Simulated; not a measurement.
**CaCo2As2 (I4/mmm): from the first guess to the electronic structure**

What volume does CaCo2As2 (I4/mmm) take, and is it a metal or an insulator at this level? The pressure is brought towards zero step by step, and the electronic structure follows.

Method: DFT PBE, scalar-relativistic, plane waves, PAW.

Spin polarisation is switched off on purpose; where the compound carries moments, volume, stiffness and gap are then not the real material's.

**Measured values to compare with.**

“Crystallographic, Electronic, Thermal and Magnetic Properties of Single-Crystal SrCo2As2”, 2013, arxiv:1306.5222 quotes, for a bulk crystal of CaCo2As2: lattice constant a 3.9831 ± 0.0002 Å; lattice constant c 10.2732 ± 0.0006 Å.

The results are compared with them further down.

## (1) The system as given

Symmetry: I4/mmm, No. 139, tetragonal system. Conventional cell: a = 4.009 Å, b = 4.009 Å, c = 10.094 Å, α = 90.00°, β = 90.00°, γ = 90.00°. Around Ca (site symmetry 4/mmm) lie 8 As at 3.15 Å and 8 Co at 3.22 Å. Co (site symmetry -4m2) has 4 As at 2.31 Å as nearest neighbours. Around As (site symmetry 4mm) lie 4 Co at 2.31 Å and 1 As at 2.76 Å and 4 Ca at 3.15 Å.

Coordinates:

```xyz
5
Lattice="-2.0044 2.0044 5.0470 2.0044 -2.0044 5.0470 2.0044 2.0044 -5.0470" Properties=species:S:1:pos:R:3 pbc="T T T"
Ca    0.0000    0.0000    0.0000
Co    0.0000    2.0044    2.5235
Co    2.0044    0.0000    2.5235
As    0.0000    0.0000    3.6690
As    0.0000    0.0000    6.4250
```

## (2) Relaxing cell and atoms

The input, input.yaml:

```yaml
crystal:
  lattice:
    - [-2.0043614094, 2.0043614094, 5.0470084001]
    - [2.0043614094, -2.0043614094, 5.0470084001]
    - [2.0043614094, 2.0043614094, -5.0470084001]
  atoms:
    - { symbol: Ca, position: [0.0, 0.0, 0.0] }
    - { symbol: Co, position: [0.75, 0.25, 0.5] }
    - { symbol: Co, position: [0.25, 0.75, 0.5] }
    - { symbol: As, position: [0.36348384, 0.36348384, 0.0] }
    - { symbol: As, position: [0.63651616, 0.63651616, 0.0] }
basis:
  ecutwfc: 420
  ecutrho_ratio: 4
kpoints:
  mp_grid: { grid: [14, 14, 14] }
hamiltonian:
  xc: pbe
scf:
  occupations: { method: gaussian, width: 0.05 }
output:
  forces: true
  stress: true
  eigenvalues: true
relax:
  f_tol: 0.01
  max_steps: 60
  cell: { stress_tol: 0.04 }
```

Started as:

```bash
> dft run input.yaml --threads 2 --pin off --max-ram 5120MiB --backend cpu --events-out ev --progress --plain --runs-dir out
```

Log:

```text
Warning: RAYON_NUM_THREADS=2 ignored (pool sized by the plan → 2); use --threads N
basis.fft_grid_basis auto: the FFT boxes are laid along the combinations [[1, 0, 1], [0, 1, 1], [0, 0, 1]] of the cell's own vectors, 4.009, 4.009 and 5.789 Å long. The dense box has 27×27×40 points. Along the cell's own vectors, as sized, it would have 40×40×40, 2.19 times as many. Of the 16 symmetry operations that the crystal satisfies within crystal.symmetry.tolerance (time reversal apart; of a slab, those that keep its plane) the dense box along the cell's own vectors carries 16, and the one as laid loses 12 of those. basis.fft_grid_basis: typed keeps the cell's own vectors: state it where this run's energies or levels are differenced outside the engine with another run's, or held beside a run that keeps those vectors.
Engine: dft, aarch64-unknown-linux-gnu
Pseudopotentials: kind: paw
Pseudopotential: Ca, paw, valence charge 10, recommended cutoff 420 eV (normal), Ca.paw
Pseudopotential: Co, paw, valence charge 17, recommended cutoff 420 eV (normal), Co.paw
Pseudopotential: As, paw, valence charge 15, recommended cutoff 420 eV (normal), As.paw
Functional definition: PBE
  parameter kappa = 0.804
  parameter beta = 0.06672455060314922
  exchange = pbe_x(kappa = kappa, mu = beta*pi^2/3)
  correlation = pbe_c(beta = beta)
Crystal: 5 atoms, lattice volume = 81.105 Å³
Basis set: ecut = 420 eV, 1605 PW (Γ), FFT grids on a1+a3, a2+a3, a3, exchange–correlation on 54×54×80 points (8 copies of the dense FFT grid, shifted against one another)
Bands: 45, of which v1, the nominal top of the filled ones, is band 37 counted from 1 (36 counted from 0)
Symmetry: 16 space group operations
Space group: I4/mmm (ITA 139), of the structure as read, at distance tolerance 4.3e-5 Å
k-points: 244 of 2744
Non-local potential: Ca, projectors of the file, l = 0: 3, l = 1: 2, l = 2: 2
Non-local potential: Co, projectors of the file, l = 0: 3, l = 1: 2, l = 2: 3, l = 3: 1
Non-local potential: As, projectors of the file, l = 0: 2, l = 1: 2, l = 2: 3, l = 3: 1
PAW form: soft (Blöchl's): semilocal exchange-correlation on the pseudo side does not see the compensation charge
PAW one-centre angular grid: Ca, 110 points (default); XC on 64 Gauss nodes
PAW one-centre angular grid: Co, 590 points (default); XC on 64 Gauss nodes
PAW one-centre angular grid: As, 590 points (default); XC on 64 Gauss nodes
Initial density: superposition of atomic densities (neutral atoms: chi_scale 0, normalization atom), corrected by the library's trained network
Initial wavefunctions: pseudopotential atomic-orbital guess
Functional: x = pbe(κ = 0.804, μ = 0.2195149727645171), c = pbe(β = 0.06672455060314922)
SCF iter   1: F=—  HF=-21784.301059 eV  |F-HF|=—  |Δ(HF+E_count)|=         —  Δρ=7.10e-3  dr2=4.09e-2  ethr=1.77e-3  ⟨swp⟩=6.9  Hψ=43630  notcnv=0  defer=65
preconditioner: auto → Kerker (q_TF=auto, 2.687 Å⁻¹)  [metal: Δε(μ)=0.008 eV  Ē_g=9.760 eV  σ=0.050 eV  W_gap=0.09  n_scr=32 (ndim 8)  ℏωp=24.7 eV  f_vac=0.000  D(μ)=7.48/eV (n_scr^D=102)]
SCF iter   2: F=—  HF=-21784.300078 eV  |F-HF|=—  |Δ(HF+E_count)|=   9.80e-4  Δρ=1.30e-3  dr2=2.16e-3  ethr=5.53e-5  ⟨swp⟩=1.9  Hψ=13395  notcnv=0  defer=268
SCF iter   3: F=—  HF=-21784.299887 eV  |F-HF|=—  |Δ(HF+E_count)|=   1.91e-4  Δρ=7.77e-4  dr2=8.50e-4  ethr=2.92e-6  ⟨swp⟩=1.6  Hψ=11398  notcnv=0  defer=268
SCF iter   4: F=—  HF=-21784.299819 eV  |F-HF|=—  |Δ(HF+E_count)|=   6.77e-5  Δρ=1.49e-4  dr2=2.57e-5  ethr=1.15e-6  ⟨swp⟩=2.0  Hψ=12961  notcnv=0  defer=268
SCF iter   5: F=—  HF=-21784.299840 eV  |F-HF|=—  |Δ(HF+E_count)|=   2.06e-5  Δρ=9.00e-5  dr2=5.36e-6  ethr=3.47e-8  ⟨swp⟩=2.0  Hψ=17130  notcnv=0  defer=268
SCF iter   6: F=—  HF=-21784.299838 eV  |F-HF|=—  |Δ(HF+E_count)|=   2.46e-6  Δρ=4.04e-5  dr2=1.38e-6  ethr=7.24e-9  ⟨swp⟩=2.0  Hψ=14511  notcnv=0  defer=268
SCF iter   7: F=-21784.299838 eV  HF=-21784.299838 eV  |F-HF|=2.31e-9  |Δ(HF+E_count)|=   9.09e-8  Δρ=1.39e-5  dr2=9.17e-8  ethr=1.35e-10  ⟨swp⟩=7.5  Hψ=52122  notcnv=0
SCF 1 converged in 7 iterations: F = -21784.299838 eV  dr2 = 9.17e-8
relax step   1: F+E_penalty+E_count = -21784.29983762 eV  Δ(F+E_penalty+E_count) = +0.000e0 eV  max|allowed force component| = 3.339e-1 eV/Å  Δτ_max = 0.0000 Å  P = +1.917 GPa  Ω = 81.105 Å³  (7 SCF iters, dr2 threshold 1.00e-7 eV, accepted)
Crystal: 5 atoms, lattice volume = 82.004 Å³
Initial density: handed on by an earlier stage of this run
Initial wavefunctions: those handed on with the density
iter 1 solved again at ethr=2.41e-5 eV; its pass at ethr=3.10e-3 eV (dr2=1.78e-2 eV) is discarded
SCF iter   1: F=—  HF=-21784.322189 eV  |F-HF|=—  |Δ(HF+E_count)|=         —  Δρ=4.20e-3  dr2=1.73e-2  ethr=2.41e-5  ⟨swp⟩=1.3  Hψ=47885  notcnv=0
preconditioner: auto → Kerker (q_TF=auto, 2.682 Å⁻¹)  [metal: Δε(μ)=0.003 eV  Ē_g=9.686 eV  σ=0.050 eV  W_gap=0.03  n_scr=32 (ndim 8)  ℏωp=24.6 eV  f_vac=0.000  D(μ)=7.37/eV (n_scr^D=102)]
SCF iter   2: F=—  HF=-21784.320961 eV  |F-HF|=—  |Δ(HF+E_count)|=   1.23e-3  Δρ=1.92e-3  dr2=5.15e-3  ethr=2.34e-5  ⟨swp⟩=1.0  Hψ=10980  notcnv=0
SCF iter   3: F=—  HF=-21784.320221 eV  |F-HF|=—  |Δ(HF+E_count)|=   7.40e-4  Δρ=5.11e-4  dr2=4.67e-4  ethr=6.96e-6  ⟨swp⟩=1.2  Hψ=11043  notcnv=0
SCF iter   4: F=—  HF=-21784.320186 eV  |F-HF|=—  |Δ(HF+E_count)|=   3.44e-5  Δρ=2.01e-4  dr2=2.94e-5  ethr=6.31e-7  ⟨swp⟩=2.3  Hψ=17272  notcnv=0
SCF iter   5: F=—  HF=-21784.320181 eV  |F-HF|=—  |Δ(HF+E_count)|=   5.29e-6  Δρ=9.86e-5  dr2=7.99e-6  ethr=3.98e-8  ⟨swp⟩=2.0  Hψ=15866  notcnv=0
SCF iter   6: F=—  HF=-21784.320177 eV  |F-HF|=—  |Δ(HF+E_count)|=   3.70e-6  Δρ=3.80e-5  dr2=1.73e-6  ethr=1.08e-8  ⟨swp⟩=2.0  Hψ=17822  notcnv=0
SCF iter   7: F=-21784.320177 eV  HF=-21784.320177 eV  |F-HF|=7.78e-8  |Δ(HF+E_count)|=   5.68e-9  Δρ=1.39e-5  dr2=2.37e-7  ethr=6.76e-10  ⟨swp⟩=5.1  Hψ=44614  notcnv=0
SCF 2 converged in 7 iterations: F = -21784.320177 eV  dr2 = 2.37e-7
relax step   2: F+E_penalty+E_count = -21784.32017720 eV  Δ(F+E_penalty+E_count) = -2.034e-2 eV  max|allowed force component| = 1.474e-1 eV/Å  Δτ_max = 0.0101 Å  P = +0.573 GPa  Ω = 82.004 Å³  energy of the carried Pulay correction = -3.018e-4 eV  (7 SCF iters, dr2 threshold 5.00e-7 eV, accepted)
Crystal: 5 atoms, lattice volume = 82.094 Å³
Basis set: ecut = 420 eV, 1597 PW (Γ), FFT grids on a1+a3, a2+a3, a3, exchange–correlation on 54×54×80 points (8 copies of the dense FFT grid, shifted against one another)
iter 1 solved again at ethr=5.20e-5 eV; its pass at ethr=3.10e-3 eV (dr2=3.85e-2 eV) is discarded
SCF iter   1: F=—  HF=-21784.331424 eV  |F-HF|=—  |Δ(HF+E_count)|=         —  Δρ=6.81e-3  dr2=3.81e-2  ethr=5.20e-5  ⟨swp⟩=1.5  Hψ=48806  notcnv=0
preconditioner: auto → Kerker (q_TF=auto, 2.682 Å⁻¹)  [metal: Δε(μ)=0.004 eV  Ē_g=9.658 eV  σ=0.050 eV  W_gap=0.05  n_scr=32 (ndim 8)  ℏωp=24.6 eV  f_vac=0.000  D(μ)=7.27/eV (n_scr^D=102)]
SCF iter   2: F=—  HF=-21784.329067 eV  |F-HF|=—  |Δ(HF+E_count)|=   2.36e-3  Δρ=2.68e-3  dr2=8.53e-3  ethr=5.15e-5  ⟨swp⟩=1.3  Hψ=11059  notcnv=0
SCF iter   3: F=—  HF=-21784.328158 eV  |F-HF|=—  |Δ(HF+E_count)|=   9.09e-4  Δρ=6.22e-4  dr2=8.20e-4  ethr=1.15e-5  ⟨swp⟩=1.0  Hψ=10980  notcnv=0
SCF iter   4: F=—  HF=-21784.328080 eV  |F-HF|=—  |Δ(HF+E_count)|=   7.79e-5  Δρ=2.65e-4  dr2=5.46e-5  ethr=1.11e-6  ⟨swp⟩=2.3  Hψ=16829  notcnv=0
SCF iter   5: F=—  HF=-21784.328085 eV  |F-HF|=—  |Δ(HF+E_count)|=   5.00e-6  Δρ=1.21e-4  dr2=1.31e-5  ethr=7.38e-8  ⟨swp⟩=2.0  Hψ=16617  notcnv=0
SCF iter   6: F=—  HF=-21784.328076 eV  |F-HF|=—  |Δ(HF+E_count)|=   9.22e-6  Δρ=4.92e-5  dr2=2.93e-6  ethr=1.78e-8  ⟨swp⟩=2.0  Hψ=17814  notcnv=0
SCF iter   7: F=-21784.328076 eV  HF=-21784.328076 eV  |F-HF|=1.30e-7  |Δ(HF+E_count)|=   7.96e-8  Δρ=1.82e-5  dr2=3.13e-7  ethr=6.76e-10  ⟨swp⟩=3.1  Hψ=43405  notcnv=0
the search or the solves at the SCF's close seem to have found levels that the self-consistency loop had missed (the run counts 1). By its estimate they hold under 1e-12 electrons; where the run keeps them, the occupations were computed again with them
SCF 3 converged in 7 iterations: F = -21784.328076 eV  dr2 = 3.13e-7
relax step   3: F+E_penalty+E_count = -21784.32807595 eV  Δ(F+E_penalty+E_count) = -7.899e-3 eV  max|allowed force component| = 7.195e-2 eV/Å  Δτ_max = 0.0187 Å  P = +0.199 GPa  Ω = 82.094 Å³  energy of the carried Pulay correction = -3.318e-4 eV  (7 SCF iters, dr2 threshold 5.00e-7 eV, accepted)
[... from here on, the SCF cycles and remarks between the steps are left out ...]
relax step   4: F+E_penalty+E_count = -21784.33274599 eV  Δ(F+E_penalty+E_count) = -4.670e-3 eV  max|allowed force component| = 6.707e-2 eV/Å  Δτ_max = 0.0065 Å  P = -0.237 GPa  Ω = 82.846 Å³  energy of the carried Pulay correction = -5.816e-4 eV  (7 SCF iters, dr2 threshold 5.00e-7 eV, accepted)
relax step   5: F+E_penalty+E_count = -21784.34338991 eV  Δ(F+E_penalty+E_count) = -1.064e-2 eV  max|allowed force component| = 2.186e-2 eV/Å  Δτ_max = 0.0128 Å  P = -0.641 GPa  Ω = 84.168 Å³  energy of the carried Pulay correction = -1.015e-3 eV  (8 SCF iters, dr2 threshold 5.00e-7 eV, accepted)
relax step   6: F+E_penalty+E_count = -21784.34462359 eV  Δ(F+E_penalty+E_count) = -1.234e-3 eV  max|allowed force component| = 1.681e-2 eV/Å  Δτ_max = 0.0010 Å  P = +0.015 GPa  Ω = 83.683 Å³  energy of the carried Pulay correction = -8.566e-4 eV  (6 SCF iters, dr2 threshold 5.00e-7 eV, accepted)
relax step   7: F+E_penalty+E_count = -21784.34464401 eV  Δ(F+E_penalty+E_count) = -2.042e-5 eV  max|allowed force component| = 3.878e-3 eV/Å  Δτ_max = 0.0022 Å  P = +0.081 GPa  Ω = 83.525 Å³  energy of the carried Pulay correction = -8.050e-4 eV  (8 SCF iters, dr2 threshold 1.77e-8 eV, rejected (line search))
relax step   8: F+E_penalty+E_count = -21784.34470528 eV  Δ(F+E_penalty+E_count) = -8.169e-5 eV  max|allowed force component| = 7.323e-3 eV/Å  Δτ_max = 0.0021 Å  P = -0.016 GPa  Ω = 83.626 Å³  energy of the carried Pulay correction = -8.379e-4 eV  (10 SCF iters, accepted)
relax step   9: F+E_penalty+E_count = -21784.35393193 eV  Δ(F+E_penalty+E_count) = -9.227e-3 eV  max|allowed force component| = 9.791e-3 eV/Å  Δτ_max = 0.0000 Å  P = +0.240 GPa  Ω = 83.626 Å³  stress off target by 6.47e-1 GPa  SCF on the basis re-selected at this cell (its energy is not comparable with the rows above)  (10 SCF iters)
relax step  10: F+E_penalty+E_count = -21784.35736203 eV  Δ(F+E_penalty+E_count) = -3.430e-3 eV  max|allowed force component| = 2.092e-2 eV/Å  Δτ_max = 0.0036 Å  P = +0.065 GPa  Ω = 84.092 Å³  energy of the carried Pulay correction = -1.690e-4 eV  (7 SCF iters, dr2 threshold 5.00e-7 eV, accepted)
relax step  11: F+E_penalty+E_count = -21784.35759382 eV  Δ(F+E_penalty+E_count) = -2.318e-4 eV  max|allowed force component| = 6.340e-3 eV/Å  Δτ_max = 0.0040 Å  P = +0.007 GPa  Ω = 84.346 Å³  energy of the carried Pulay correction = -2.658e-4 eV  (7 SCF iters, dr2 threshold 7.61e-8 eV, accepted)
iter 1 solved again at ethr=4.60e-6 eV; its pass at ethr=3.10e-3 eV (dr2=3.40e-3 eV) is discarded
SCF iter   1: F=—  HF=-21784.357584 eV  |F-HF|=—  |Δ(HF+E_count)|=         —  Δρ=2.68e-4  dr2=1.77e-6  ethr=4.60e-6  ⟨swp⟩=2.2  Hψ=65638  notcnv=0
eigensolver tolerance schedule: the retry pair's looser diagonalisation over-reported the residual by 1918.09 of it (diagonalisation noise at an unbounded share of the residual, at the tolerance the schedule requests for it); recorded, not acted on — ethr = c·dr2/N_el stays at c = 1.0e-1
preconditioner: auto → Kerker (q_TF=auto, 2.669 Å⁻¹)  [metal: Δε(μ)=0.001 eV  Ē_g=9.569 eV  σ=0.050 eV  W_gap=0.01  n_scr=32 (ndim 8)  ℏωp=24.3 eV  f_vac=0.000  D(μ)=5.18/eV (n_scr^D=54)]
SCF iter   2: F=—  HF=-21784.357887 eV  |F-HF|=—  |Δ(HF+E_count)|=   3.04e-4  Δρ=1.40e-4  dr2=9.11e-7  ethr=2.40e-9  ⟨swp⟩=3.0  Hψ=23228  notcnv=0
SCF iter   3: F=—  HF=-21784.357988 eV  |F-HF|=—  |Δ(HF+E_count)|=   1.01e-4  Δρ=2.00e-5  dr2=3.04e-8  ethr=1.23e-9  ⟨swp⟩=2.2  Hψ=15957  notcnv=0
SCF iter   4: F=—  HF=-21784.357990 eV  |F-HF|=—  |Δ(HF+E_count)|=   1.89e-6  Δρ=3.75e-6  dr2=6.01e-9  ethr=4.11e-11  ⟨swp⟩=2.8  Hψ=19843  notcnv=0
SCF iter   5: F=—  HF=-21784.357990 eV  |F-HF|=—  |Δ(HF+E_count)|=   1.98e-9  Δρ=1.42e-6  dr2=1.16e-9  ethr=8.12e-12  ⟨swp⟩=2.0  Hψ=19894  notcnv=0
SCF iter   6: F=—  HF=-21784.357990 eV  |F-HF|=—  |Δ(HF+E_count)|=   5.45e-9  Δρ=3.97e-7  dr2=2.56e-10  ethr=1.56e-12  ⟨swp⟩=2.0  Hψ=16611  notcnv=0
SCF iter   7: F=—  HF=-21784.357990 eV  |F-HF|=—  |Δ(HF+E_count)|=  1.24e-10  Δρ=4.41e-7  dr2=2.10e-10  ethr=1.00e-12  ⟨swp⟩=2.0  Hψ=13420  notcnv=0
SCF iter   8: F=—  HF=-21784.357990 eV  |F-HF|=—  |Δ(HF+E_count)|=  8.73e-11  Δρ=3.52e-7  dr2=7.39e-11  ethr=1.00e-12  ⟨swp⟩=1.0  Hψ=10980  notcnv=0
SCF iter   9: F=-21784.357990 eV  HF=-21784.357990 eV  |F-HF|=7.28e-12  |Δ(HF+E_count)|=    0.00e0  Δρ=1.07e-7  dr2=4.98e-12  ethr=1.00e-12  ⟨swp⟩=4.0  Hψ=37769  notcnv=0
SCF 12 converged in 9 iterations: F = -21784.357990 eV  dr2 = 4.98e-12
relax step  12: F+E_penalty+E_count = -21784.35798982 eV  Δ(F+E_penalty+E_count) = -3.960e-4 eV  max|allowed force component| = 6.105e-3 eV/Å  Δτ_max = 0.0000 Å  P = +0.010 GPa  Ω = 84.346 Å³  stress off target by 1.16e-2 GPa  SCF on the basis re-selected at this cell (its energy is not comparable with the rows above)  (9 SCF iters)
basis re-selected at this cell: Δ(F+E_penalty+E_count) = -3.960e-4 eV, ΔP = +0.003 GPa vs the last step (what re-selecting the basis moved, of the pressure what is left beyond the Pulay correction that the steps carried, after the strain that the cell walked since its last selection, with what the two solves' SCF thresholds leave and, on support functions, any second-order correction that the steps lacked; it is no measure of the basis error at this ecutwfc). This SCF's stress stands 1.16e-2 GPa from its target on what of the cell is left free (relax.cell.stress_tol is 4.00e-2 GPa) and its largest allowed force component is 6.11e-3 eV/Å (relax.f_tol is 1.00e-2 eV/Å): within both
SCF converged after 9 iterations
Free energy (F): -21784.357990 eV
Harris-Foulkes:  -21784.357990 eV  (|F-HF|=7.28e-12)
Internal energy: -21784.351519 eV  (E = F + TS)
E sigma→0 (E₀):  -21784.354755 eV
Entropy (-TS):   -0.006471 eV (-1.294 meV/atom)
Fermi energy:    13.295470 eV
--- Per-component energies (eV) ---
  E_band       = -1144.229009
  E_kinetic    = 1398.230156
  E_local      = -12342.197002  (includes V_loc(G=0)·N_el)
  E_nonlocal   = -358.941365
  E_hartree    = 5746.592010
  E_xc         = -615.543500
  E_vxc        = -742.836485  (∫ρ·V_xc dr)
  E_paw        = -7566.914320  (= ΣΔE_a)
  E_vpaw       = -591.668800  (= ΣTr[D̂ρ^β])
  E_aug_tail   = 0.000205  (compensation charges beyond the density's cutoff)
  E_ewald      = -8045.577704
  E_smearing   = -0.006471  (= −TS)
  E_closure    = 0.000000  (closes the sum)
  Σ components = -21784.357990   (vs F -21784.357990, Δ=0.00e0)
--- Forces (eV/Å), atoms counted from 1 ---
  atom   1  Ca     0.00000000     0.00000000     0.00000000
  atom   2  Co     0.00000000     0.00000000     0.00000000
  atom   3  Co     0.00000000    -0.00000000     0.00000000
  atom   4  As     0.00000000     0.00000000     0.00610509
  atom   5  As    -0.00000000    -0.00000000    -0.00610509
  max |Σ_I F_I| component: 1.08e-19 eV/Å
--- Stress (GPa, compression-positive) ---
        0.011594       0.000000       0.000000
        0.000000       0.011594       0.000000
        0.000000       0.000000       0.006649
  P = ⅓ Tr σ = 0.0099 GPa (0.099 kbar)
--- Band table (eV; the first three rows and the last of 244) ---
  k-point 0: bands = ["-81.6132", "-81.6017", "-44.9981", "-44.9981", "-44.9363", "-44.9363", "-44.8575", "-44.8440", "-28.0104", "-22.5383", "-22.5383", "-22.5360", "-22.5355", "-22.5355", "-22.5236", "-22.5165", "-22.5147", "-22.5050", "-22.5032", "-9.0254", "-9.0254", "-9.0231", "0.1084", "2.2748", "7.0555", "9.3502", "9.4644", "9.4644", "10.3968", "10.4030", "10.4030", "11.8431", "11.9088", "12.4762", "12.6135", "12.6135", "13.0976", "13.9872", "15.0049", "15.0049", "15.7735", "16.7720", "17.0900", "17.4726", "17.5817"]
  k-point 1: bands = ["-81.6129", "-81.6020", "-44.9985", "-44.9948", "-44.9397", "-44.9360", "-44.8571", "-44.8444", "-28.0098", "-22.5385", "-22.5383", "-22.5359", "-22.5357", "-22.5355", "-22.5235", "-22.5163", "-22.5146", "-22.5050", "-22.5032", "-9.0314", "-9.0297", "-9.0214", "0.1828", "2.2794", "7.1399", "9.3058", "9.3831", "9.4668", "10.1761", "10.4079", "10.4446", "11.8495", "11.9047", "12.4235", "12.4893", "12.5233", "13.1955", "13.7179", "14.5037", "15.3792", "16.1917", "16.5474", "17.2805", "17.4149", "17.6295"]
  k-point 2: bands = ["-81.6121", "-81.6028", "-44.9996", "-44.9854", "-44.9494", "-44.9352", "-44.8562", "-44.8453", "-28.0080", "-22.5390", "-22.5384", "-22.5360", "-22.5357", "-22.5355", "-22.5233", "-22.5157", "-22.5144", "-22.5050", "-22.5035", "-9.0473", "-9.0420", "-9.0167", "0.3947", "2.2946", "7.3653", "8.9343", "9.4713", "9.4789", "9.6242", "10.4145", "10.5552", "11.8406", "11.8810", "12.2819", "12.2876", "12.2983", "13.3178", "13.3218", "13.9349", "16.0392", "16.1656", "16.4300", "17.2670", "17.4610", "17.7383"]
  k-point 243: bands = ["-81.6132", "-81.6017", "-44.9981", "-44.9981", "-44.9363", "-44.9363", "-44.8575", "-44.8440", "-28.0104", "-22.5394", "-22.5394", "-22.5364", "-22.5345", "-22.5345", "-22.5232", "-22.5169", "-22.5143", "-22.5046", "-22.5035", "-9.0277", "-9.0253", "-9.0253", "0.7165", "1.2847", "7.9874", "9.3612", "9.5126", "9.5126", "10.2614", "10.2614", "10.4013", "11.6216", "12.4796", "12.5152", "12.6864", "12.6864", "13.0976", "13.3470", "14.5754", "15.3847", "15.3847", "16.1199", "17.0557", "18.0847", "18.1518"]
--- Relaxed structure (10 steps of the walk, 9 accepted, 2 SCFs on fresh bases) ---
  F+E_penalty+E_count = -21784.35798982 eV   max|allowed force component| = 6.105e-3 eV/Å   (the final SCF, on the basis selected at the relaxed cell)
  cell:  # Å, volume = 84.3459 Å³
    - [-1.9292257653572034, 1.9292257653572034, 5.665492912476494]
    - [1.9292257653572034, -1.9292257653572034, 5.665492912476494]
    - [1.9292257653572034, 1.9292257653572034, -5.665492912476494]
  atoms:
    - { symbol: Ca, position: [-1.546709460943429e-19, -1.546709460943431e-19, -2.1116610804294815e-34] }
    - { symbol: Co, position: [0.7500000000000001, 0.24999999999999994, 0.5000000000000001] }
    - { symbol: Co, position: [0.24999999999999994, 0.7500000000000001, 0.5000000000000001] }
    - { symbol: As, position: [0.3639891783008003, 0.3639891783008003, -2.7341563109251432e-34] }
    - { symbol: As, position: [0.6360108216991995, 0.6360108216991995, -2.093381207788595e-34] }
```

It took 11 min on 2 threads of Arm Neoverse N1, shared host; peak memory 0.89 GiB.

Step by step:

```csv
step,energy from step 1 (meV/atom),largest force component (eV/Å),pressure (GPa),volume (Å³/atom)
1,0.0,0.334,1.92,16.221
2,-4.1,0.147,0.57,16.401
3,-5.6,0.072,0.20,16.419
4,-6.6,0.067,-0.24,16.569
5,-8.7,0.022,-0.64,16.834
6,-9.0,0.017,0.02,16.737
7,-9.0,0.004,0.08,16.705
8,-9.0,0.007,-0.02,16.725
9,-10.8,0.010,0.24,16.725
10,-11.5,0.021,0.06,16.818
11,-11.6,0.006,0.01,16.869
12,-11.6,0.006,0.01,16.869
```

Step 1 is the start. Step 7 was tried and not accepted. Step 9 repeats a cell on a basis chosen anew, so the energy can jump there without a move. Step 12 repeats the geometry before it on a plane-wave basis chosen anew for the final cell, which shifts the energy by -0.1 meV/atom. The run keeps the 16 symmetry operations that it found, so it can't reach a distortion that breaks them.

In short: volume 16.869 Å³/atom, pressure 0.01 GPa, metallic.

## (3) The cell, before and after

The cell before and after:

| cell as typed | before | after | change |
| --- | --- | --- | --- |
| a (Å) | 5.789 | 6.288 | +8.6 % |
| b (Å) | 5.789 | 6.288 | +8.6 % |
| c (Å) | 5.789 | 6.288 | +8.6 % |
| α (°) | 139.48 | 144.27 | +4.78° |
| β (°) | 139.48 | 144.27 | +4.78° |
| γ (°) | 58.64 | 51.43 | -7.21° |
| volume (Å³/atom) | 16.221 | 16.869 | +4.0 % |
| shortest distance (Å) | 2.309 | 2.322 | +0.6 % |
| space group | I4/mmm | I4/mmm | same |

[end of part 1 of 2]
